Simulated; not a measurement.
# CH3ClSn: a spread of methods and bases

Aim: run CH3ClSn under a spread of inputs, and see what each costs and gives.

The runs use an electronic-structure code, Gaussian basis; the settings change from run to run.

1 further run of the same task is left out (for a known fault of the program).

## Step 1: The geometry

The geometry comes from an earlier relaxation with PBE0-D4 in a triple-zeta def2 set; it is a stationary point. Sn takes a core potential in def2 sets; no spin-orbit term is included.

SMILES `[CH3][Sn][Cl]`, 6 atoms, charge 0, spin multiplicity 1.

Atoms are counted from 1 here; the program's logs count them from 0.

Bond lengths: C1–Sn2 2.177 Å, C1–H4 1.094 Å, C1–H5 1.094 Å, C1–H6 1.092 Å, Sn2–Cl3 2.382 Å. Angles: Sn2–C1–H4 109.2°, Sn2–C1–H5 109.0°, Sn2–C1–H6 112.3°, H4–C1–H5 107.4°, H4–C1–H6 109.5°, H5–C1–H6 109.3°, C1–Sn2–Cl3 93.8°.

## Step 2: B97/def2-TZVP

Contents of in.yaml:

```yaml
crystal:
  periodic: [false, false, false]
  atoms:
    - {symbol: C, position_ang: [-0.387878, 0.475100, -0.311470]}
    - {symbol: Sn, position_ang: [0.059703, -0.506127, 1.579784]}
    - {symbol: Cl, position_ang: [1.714267, -1.932809, 0.631085]}
    - {symbol: H, position_ang: [-0.682266, -0.278619, -1.047063]}
    - {symbol: H, position_ang: [0.519290, 0.959524, -0.684398]}
    - {symbol: H, position_ang: [-1.181116, 1.218931, -0.214238]}
basis:
  gaussian: {orbitals: def2-TZVP}
hamiltonian: {xc: {name: B97}}
output: {forces: true}
```

Run with:

```bash
> dft run in.yaml --threads 4 --pin off --events-out ev --progress --plain --max-ram 10444MiB
```

What it wrote, shortened:

```text
Functional definition: B97
  name "B97"
  cite "Becke, J. Chem. Phys. 107, 8554 (1997) doi:10.1063/1.475007"
[...]
      + integral(e_c_pw_opposite_spin*poly(b97_u_opposite, cos0, cos1, cos2))
1007 factors; their error is unknown
[...]
mean field -19441.03204399 eV, -714.4447500117 hartree, gradient 4.4e-5 eV, S^2 0.000000; 0 other end points of the search recorded, 0 dependent functions left out
[...]
reference -19441.03206806 eV, -714.4447508963 hartree; 24, 24 occupied and 112, 112 virtual orbitals, 1007 factors
Total energy: -19441.03206806 eV, -714.4447508963 hartree
Atom 0 at    -0.387878     0.475100    -0.311470 Å, force    -0.042457     0.083131    -0.137952 eV/Å
Atom 1 at     0.059703    -0.506127     1.579784 Å, force    -0.117935     0.035917     0.298795 eV/Å
Atom 2 at     1.714267    -1.932809     0.631085 Å, force     0.189283    -0.169544    -0.081621 eV/Å
Atom 3 at    -0.682266    -0.278619    -1.047063 Å, force    -0.023258    -0.023740    -0.043738 eV/Å
Atom 4 at     0.519290     0.959524    -0.684398 Å, force     0.034055     0.033334    -0.027797 eV/Å
Atom 5 at    -1.181116     1.218931    -0.214238 Å, force    -0.039688     0.040903    -0.007688 eV/Å
Dipole moment:    -0.422990     0.383980     0.174351 e Å
```

Wall time 2.5 s (4 threads of Arm Neoverse V2, shared host).

Largest force 0.323 eV/Å, dipole 2.87 D.

## Step 3: HSE06/def2-SVP

Options: charge +1, multiplicity 2, restricted open-shell orbitals, D3(BJ) dispersion.

Edit in.yaml of step 2 so:

```diff
@@ -10,4 +10,6 @@
 basis:
-  gaussian: {orbitals: def2-TZVP}
-hamiltonian: {xc: {name: B97}}
+  gaussian: {orbitals: def2-SVP}
+total_charge: 1
+magnetization: {spin_polarized: false, initial_magnetization: 1}
+hamiltonian: {xc: {name: HSE06}, dispersion: d3bj}
 output: {forces: true}
```

The command is unchanged.

What it wrote, shortened:

```text
Functional definition: HSE06
  name "HSE06"
  cite "Heyd, Scuseria & Ernzerhof, J. Chem. Phys. 118, 8207 (2003) doi:10.1063/1.1564060"
  cite "Krukau, Vydrov, Izmaylov & Scuseria, J. Chem. Phys. 125, 224106 (2006) doi:10.1063/1.2404663"
  cite "Heyd & Scuseria, J. Chem. Phys. 120, 7274 (2004) doi:10.1063/1.1668634"
  cite "Ernzerhof & Perdew, J. Chem. Phys. 109, 3313 (1998) doi:10.1063/1.476928"
  cite "Perdew, Burke & Ernzerhof, Phys. Rev. Lett. 77, 3865 (1996) doi:10.1103/PhysRevLett.77.3865"
  parent pbe
[...]
  # The whole range is PBE's own exchange, as in plane waves. The composition of these papers is wPBEh.
[...]
803 factors; integrals over basis functions are off by at most 1.2e-3 eV
69 factors; integrals over basis functions are off by at most 4.1e-7 eV
[...]
mean field -19422.10140622 eV, -713.7490619054 hartree, gradient 7.1e-5 eV, S^2 0.750000; 2 other end points of the search recorded, 0 dependent functions left out
[...]
reference -19422.10143703 eV, -713.7490630377 hartree; 24, 23 occupied and 49, 50 virtual orbitals, 803 factors
Total energy: -19422.20478904 eV, -713.7528611539 hartree
Atom 0 at    -0.387878     0.475100    -0.311470 Å, force    -0.590491     0.905391    -1.036439 eV/Å
Atom 1 at     0.059703    -0.506127     1.579784 Å, force     0.938425    -0.828128    -0.480248 eV/Å
Atom 2 at     1.714267    -1.932809     0.631085 Å, force    -0.555757     0.393494     0.633377 eV/Å
Atom 3 at    -0.682266    -0.278619    -1.047063 Å, force    -0.086345    -0.615409     0.168531 eV/Å
Atom 4 at     0.519290     0.959524    -0.684398 Å, force     0.528444     0.024264     0.349760 eV/Å
Atom 5 at    -1.181116     1.218931    -0.214238 Å, force    -0.234276     0.120387     0.365018 eV/Å
Dipole moment:    -0.572304     0.577977     0.029121 e Å
```

Run time: 1.9 s. Hardware: 4 threads of Arm Neoverse V2, shared host.

Largest force 1.498 eV/Å.

## Step 4: BHLYP/x2c-TZVPPall

Set apart from the defaults: D4 dispersion.

Edit in.yaml of step 3 so:

```diff
@@ -10,6 +10,4 @@
 basis:
-  gaussian: {orbitals: def2-SVP}
-total_charge: 1
-magnetization: {spin_polarized: false, initial_magnetization: 1}
-hamiltonian: {xc: {name: HSE06}, dispersion: d3bj}
+  gaussian: {orbitals: x2c-TZVPPall}
+hamiltonian: {xc: {name: BHLYP}, dispersion: d4}
 output: {forces: true}
```

Same command.

What it wrote, shortened:

```text
Functional definition: BHLYP
  name "BHLYP"
  cite "Becke, J. Chem. Phys. 98, 1372 (1993) doi:10.1063/1.464304"
  cite "Becke, Phys. Rev. A 38, 3098 (1988) doi:10.1103/PhysRevA.38.3098"
  cite "Lee, Yang & Parr, Phys. Rev. B 37, 785 (1988) doi:10.1103/PhysRevB.37.785"
[...]
1458 factors; their error is unknown
[...]
mean field -181724.14625110 eV, -6678.2391976776 hartree, gradient 3.2e-5 eV, S^2 0.000000; 0 other end points of the search recorded, 0 dependent functions left out
[...]
reference -181724.14641429 eV, -6678.2392036745 hartree; 38, 38 occupied and 137, 137 virtual orbitals, 1458 factors
Total energy: -181724.34413472 eV, -6678.2464697662 hartree
Relativity: scalar
Atom 0 at    -0.387878     0.475100    -0.311470 Å, force    -0.038629     0.120320    -0.274783 eV/Å
Atom 1 at     0.059703    -0.506127     1.579784 Å, force    -0.039376     0.031940     0.022834 eV/Å
Atom 2 at     1.714267    -1.932809     0.631085 Å, force     0.036289    -0.029433    -0.022848 eV/Å
Atom 3 at    -0.682266    -0.278619    -1.047063 Å, force     0.073720     0.220124     0.208177 eV/Å
Atom 4 at     0.519290     0.959524    -0.684398 Å, force    -0.262691    -0.129166     0.104587 eV/Å
Atom 5 at    -1.181116     1.218931    -0.214238 Å, force     0.230687    -0.213785    -0.037968 eV/Å
Dipole moment:    -0.440130     0.398549     0.184555 e Å
```

It took 2.6 s on 4 threads of Arm Neoverse V2, shared host; peak memory 0.5 GiB.

Largest force 0.317 eV/Å, dipole 2.99 D.

## Step 5: B3LYP/def2-SVPD

Set apart from the defaults: atoms shaken by 0.08 Å, a point charge of 0.50 e beside it.

Contents of in.yaml:

```yaml
crystal:
  periodic: [false, false, false]
  atoms:
    - {symbol: C, position_ang: [-0.411651, 0.453029, -0.387721]}
    - {symbol: Sn, position_ang: [-0.012962, -0.478701, 1.586047]}
    - {symbol: Cl, position_ang: [1.728958, -1.957664, 0.646093]}
    - {symbol: H, position_ang: [-0.692780, -0.268887, -1.078416]}
    - {symbol: H, position_ang: [0.462046, 0.980238, -0.728058]}
    - {symbol: H, position_ang: [-1.163261, 1.154136, -0.190044]}
basis:
  gaussian: {orbitals: def2-SVPD, point_charges: [{charge: 0.50, position_ang: [4.418, 0.500, 0.950]}]}
hamiltonian: {xc: {name: B3LYP}}
output: {forces: true}
```

The command is unchanged.

What it wrote, shortened:

```text
Functional definition: B3LYP
  name "B3LYP"
  cite "Stephens, Devlin, Chabalowski & Frisch, J. Phys. Chem. 98, 11623 (1994) doi:10.1021/j100096a001"
  cite "Becke, Phys. Rev. A 38, 3098 (1988) doi:10.1103/PhysRevA.38.3098"
  cite "Lee, Yang & Parr, Phys. Rev. B 37, 785 (1988) doi:10.1103/PhysRevB.37.785"
  cite "Vosko, Wilk & Nusair, Can. J. Phys. 58, 1200 (1980) doi:10.1139/p80-159"
[...]
1110 factors; integrals over basis functions are off by at most 1.0e-3 eV
[...]
mean field -19439.29290483 eV, -714.3808378266 hartree, gradient 4.8e-5 eV, S^2 0.000000; 0 other end points of the search recorded, 0 dependent functions left out
[...]
reference -19439.29313982 eV, -714.3808464621 hartree; 24, 24 occupied and 79, 79 virtual orbitals, 1110 factors
Total energy: -19439.29313982 eV, -714.3808464621 hartree
Atom 0 at    -0.411651     0.453029    -0.387721 Å, force     1.334606     0.097627     2.044634 eV/Å
Atom 1 at    -0.012962    -0.478701     1.586047 Å, force     0.027517    -0.134127    -0.114243 eV/Å
Atom 2 at     1.728958    -1.957664     0.646093 Å, force     0.216243     0.115081     0.087704 eV/Å
Atom 3 at    -0.692780    -0.268887    -1.078416 Å, force    -0.692541    -1.584452    -1.650728 eV/Å
Atom 4 at     0.462046     0.980238    -0.728058 Å, force     0.774676     0.316721    -0.344656 eV/Å
Atom 5 at    -1.163261     1.154136    -0.190044 Å, force    -1.613300     1.331254     0.015220 eV/Å
Dipole moment:    -0.759202     0.430985     0.235539 e Å
```

Run time: 1.2 s. Hardware: 4 threads of Arm Neoverse V2, shared host.

Largest force 2.444 eV/Å, dipole 4.34 D.

## Step 6: wB97X/def2-TZVP

Options: atoms shaken by 0.03 Å, the search for lower states set to full.

Contents of in.yaml:

```yaml
crystal:
  periodic: [false, false, false]
  atoms:
    - {symbol: C, position_ang: [-0.340154, 0.425259, -0.317458]}
    - {symbol: Sn, position_ang: [0.075524, -0.486671, 1.555199]}
    - {symbol: Cl, position_ang: [1.693821, -1.866345, 0.649553]}
    - {symbol: H, position_ang: [-0.670196, -0.235520, -1.005379]}
    - {symbol: H, position_ang: [0.556468, 0.996893, -0.714903]}
    - {symbol: H, position_ang: [-1.151285, 1.213684, -0.219183]}
basis:
  gaussian: {orbitals: def2-TZVP}
hamiltonian: {xc: {name: wB97X}}
scf: {lower_state_search: full}
```

Same command.

What it wrote, shortened:

```text
Functional definition: wB97X
  name "wB97X"
  cite "Chai & Head-Gordon, J. Chem. Phys. 128, 084106 (2008) doi:10.1063/1.2834918"
  cite "Becke, J. Chem. Phys. 107, 8554 (1997) doi:10.1063/1.475007"
[...]
  # The coefficients of nought are those of the uniform gas.
[...]
      + exact_x_lr(omega)
[...]
      + integral(e_c_pw_opposite_spin*poly(b97_u_opposite, 1, cos1, cos2, cos3, cos4))
1007 factors; their error is unknown
225 factors; integrals over basis functions are off by at most 4.1e-5 eV
[...]
mean field -19442.75168047 eV, -714.5079454867 hartree, gradient 4.4e-5 eV, S^2 0.000000; 0 other end points of the search recorded, 0 dependent functions left out
reference -19442.75164922 eV, -714.5079443383 hartree; 24, 24 occupied and 112, 112 virtual orbitals, 1007 factors
Total energy: -19442.75164922 eV, -714.5079443383 hartree
```

Wall time 2.8 s (4 threads of Arm Neoverse V2, shared host).

## Step 7: SVWN5/def2-SVP

Options: multiplicity 3, a grid of angular degree 47.

Contents of in.yaml:

```yaml
crystal:
  periodic: [false, false, false]
  atoms:
    - {symbol: C, position_ang: [-0.387878, 0.475100, -0.311470]}
    - {symbol: Sn, position_ang: [0.059703, -0.506127, 1.579784]}
    - {symbol: Cl, position_ang: [1.714267, -1.932809, 0.631085]}
    - {symbol: H, position_ang: [-0.682266, -0.278619, -1.047063]}
    - {symbol: H, position_ang: [0.519290, 0.959524, -0.684398]}
    - {symbol: H, position_ang: [-1.181116, 1.218931, -0.214238]}
basis:
  gaussian: {orbitals: def2-SVP, final_grid: {core_spheres: 20, valence_spheres: 16, degree: 47}}
magnetization: {spin_polarized: true, initial_magnetization: 2}
hamiltonian: {xc: {name: SVWN5}}
output: {forces: true}
```

Same command.

What it wrote, shortened:

```text
Functional definition: SVWN5
  name "SVWN5"
  cite "Dirac, Proc. Camb. Phil. Soc. 26, 376 (1930) doi:10.1017/S0305004100016108"
  cite "Slater, Phys. Rev. 81, 385 (1951) doi:10.1103/PhysRev.81.385"
  cite "Vosko, Wilk & Nusair, Can. J. Phys. 58, 1200 (1980) doi:10.1139/p80-159"
[...]
818 factors; their error is unknown
[...]
mean field -19374.40363712 eV, -711.9962012218 hartree, gradient 2.5e-5 eV, S^2 2.001467; 2 other end points of the search recorded, 0 dependent functions left out
[...]
reference -19374.40366593 eV, -711.9962022805 hartree; 25, 23 occupied and 48, 50 virtual orbitals, 818 factors
Total energy: -19374.40366593 eV, -711.9962022805 hartree
Atom 0 at    -0.387878     0.475100    -0.311470 Å, force    -0.216733     0.418795    -0.526557 eV/Å
Atom 1 at     0.059703    -0.506127     1.579784 Å, force     0.170973    -0.165278    -0.083713 eV/Å
Atom 2 at     1.714267    -1.932809     0.631085 Å, force     0.101495    -0.155600     0.196432 eV/Å
Atom 3 at    -0.682266    -0.278619    -1.047063 Å, force    -0.209119    -0.626022    -0.057096 eV/Å
Atom 4 at     0.519290     0.959524    -0.684398 Å, force     0.585118     0.201987     0.172872 eV/Å
Atom 5 at    -1.181116     1.218931    -0.214238 Å, force    -0.431735     0.326118     0.298062 eV/Å
Dipole moment:    -0.362695     0.397996    -0.090758 e Å
```

It took 0.9 s on 4 threads of Arm Neoverse V2, shared host.

Largest force 0.707 eV/Å, dipole 2.62 D, ⟨S²⟩ 2.001.

## Step 8: revPBE/def2-TZVPD

Set apart from the defaults: high accuracy.

Edit in.yaml of step 7 so:

```diff
@@ -10,5 +10,5 @@
 basis:
-  gaussian: {orbitals: def2-SVP, final_grid: {core_spheres: 20, valence_spheres: 16, degree: 47}}
-magnetization: {spin_polarized: true, initial_magnetization: 2}
-hamiltonian: {xc: {name: SVWN5}}
+  gaussian: {orbitals: def2-TZVPD}
+hamiltonian: {xc: {name: revPBE}}
+accuracy: high
 output: {forces: true}
```

Same command.

What it wrote, shortened:

```text
Functional definition: revPBE
  name "revPBE"
  cite "Zhang & Yang, Phys. Rev. Lett. 80, 890 (1998) doi:10.1103/PhysRevLett.80.890"
  cite "Perdew, Burke & Ernzerhof, Phys. Rev. Lett. 77, 3865 (1996) doi:10.1103/PhysRevLett.77.3865"
[...]
2825 factors; integrals over basis functions are off by at most 3.8e-9 eV
[...]
mean field -19441.01209939 eV, -714.4440170611 hartree, gradient 9.5e-8 eV, S^2 0.000000; 0 other end points of the search recorded, 0 dependent functions left out
[...]
reference -19441.01210493 eV, -714.4440172647 hartree; 24, 24 occupied and 142, 142 virtual orbitals, 2825 factors
Total energy: -19441.01210493 eV, -714.4440172647 hartree
Atom 0 at    -0.387878     0.475100    -0.311470 Å, force    -0.057192     0.087568    -0.107282 eV/Å
Atom 1 at     0.059703    -0.506127     1.579784 Å, force    -0.202510     0.060339     0.522552 eV/Å
Atom 2 at     1.714267    -1.932809     0.631085 Å, force     0.328653    -0.295015    -0.142283 eV/Å
Atom 3 at    -0.682266    -0.278619    -1.047063 Å, force    -0.081095    -0.171295    -0.186992 eV/Å
Atom 4 at     0.519290     0.959524    -0.684398 Å, force     0.211218     0.128210    -0.099826 eV/Å
Atom 5 at    -1.181116     1.218931    -0.214238 Å, force    -0.199073     0.190193     0.013832 eV/Å
Dipole moment:    -0.411933     0.376215     0.161044 e Å
```

It took 6 s on 4 threads of Arm Neoverse V2, shared host; peak memory 0.61 GiB.

Largest force 0.564 eV/Å, dipole 2.79 D.

## Step 9: r2SCAN50/def2-SVPD

Edit in.yaml of step 8 so:

```diff
@@ -10,5 +10,4 @@
 basis:
-  gaussian: {orbitals: def2-TZVPD}
-hamiltonian: {xc: {name: revPBE}}
-accuracy: high
+  gaussian: {orbitals: def2-SVPD}
+hamiltonian: {xc: {name: r2SCAN50}}
 output: {forces: true}
```

Launched as before.

What it wrote, shortened:

```text
Functional definition: r2SCAN50
  name "r2SCAN50"
  cite "Bursch, Neugebauer, Ehlert & Grimme, J. Chem. Phys. 156, 134105 (2022) doi:10.1063/5.0086040"
  cite "Furness, Kaplan, Ning, Perdew & Sun, J. Phys. Chem. Lett. 11, 8208 (2020) doi:10.1021/acs.jpclett.0c02405"
  cite "Furness, Kaplan, Ning, Perdew & Sun, J. Phys. Chem. Lett. 11, 9248 (2020) doi:10.1021/acs.jpclett.0c03077"
  parent r2scan
[...]
1110 factors; integrals over basis functions are off by at most 1.2e-3 eV
[...]
mean field -19435.57713379 eV, -714.2442857596 hartree, gradient 3.4e-5 eV, S^2 0.000000; 0 other end points of the search recorded, 0 dependent functions left out
[...]
reference -19435.57714183 eV, -714.2442860549 hartree; 24, 24 occupied and 79, 79 virtual orbitals, 1110 factors
Total energy: -19435.57714183 eV, -714.2442860549 hartree
Atom 0 at    -0.387878     0.475100    -0.311470 Å, force     0.033130    -0.055878     0.093590 eV/Å
Atom 1 at     0.059703    -0.506127     1.579784 Å, force    -0.225476     0.209681     0.066403 eV/Å
Atom 2 at     1.714267    -1.932809     0.631085 Å, force     0.183632    -0.148586    -0.134776 eV/Å
Atom 3 at    -0.682266    -0.278619    -1.047063 Å, force     0.014789     0.038647     0.007094 eV/Å
Atom 4 at     0.519290     0.959524    -0.684398 Å, force    -0.039146    -0.018438    -0.009621 eV/Å
Atom 5 at    -1.181116     1.218931    -0.214238 Å, force     0.033072    -0.025426    -0.022691 eV/Å
Dipole moment:    -0.466417     0.432864     0.157609 e Å
```

Run time: 2.1 s. Hardware: 4 threads of Arm Neoverse V2, shared host.

Largest force 0.315 eV/Å, dipole 3.15 D.

## Step 10: All runs side by side

| level | charge | multiplicity | geometry | functions | energy (eV) | time |
| --- | --- | --- | --- | --- | --- | --- |
| B97/def2-TZVP | 0 | 1 | relaxed | 136 | -19441.032 | 2.5 s |
| HSE06/def2-SVP | 1 | 2 | relaxed | 73 | -19422.205 | 1.9 s |
| BHLYP/x2c-TZVPPall | 0 | 1 | relaxed | 175 | -181724.344 | 2.6 s |
| B3LYP/def2-SVPD | 0 | 1 | shaken, point charge | 103 | -19439.293 | 1.2 s |
| wB97X/def2-TZVP | 0 | 1 | shaken | 136 | -19442.752 | 2.8 s |
| SVWN5/def2-SVP | 0 | 3 | relaxed | 73 | -19374.404 | 0.9 s |
| revPBE/def2-TZVPD | 0 | 1 | relaxed | 166 | -19441.012 | 6 s |
| r2SCAN50/def2-SVPD | 0 | 1 | relaxed | 103 | -19435.577 | 2.1 s |

## Step 11: Summary of results

| quantity | value |
| --- | --- |
| runs | 8 |
| quickest | SVWN5/def2-SVP, 0.9 s |
| slowest | revPBE/def2-TZVPD, 6 s |
| spread of total energies, same state and geometry | 162288.8 eV |
| dipole, same state and geometry | 2.79 to 3.15 D |

**Reading.** Run time spans a factor of 7, from SVWN5/def2-SVP to revPBE/def2-TZVPD. The jobs differ in tasks and options as well as level. The totals spread over 162289 eV; they can't be compared across methods or bases. Some of these runs are scalar-relativistic and others not, which shifts the totals of all-electron atoms past neon by eV; core potentials, where a basis has them, take the core out of the total altogether. At the PBE0-D4/def2-TZVP geometry and in the same state, runs without warnings or point charges leave forces up to 0.56 eV/Å (revPBE/def2-TZVPD). At that geometry and state the dipole changes by 13 % between the lowest and highest value.
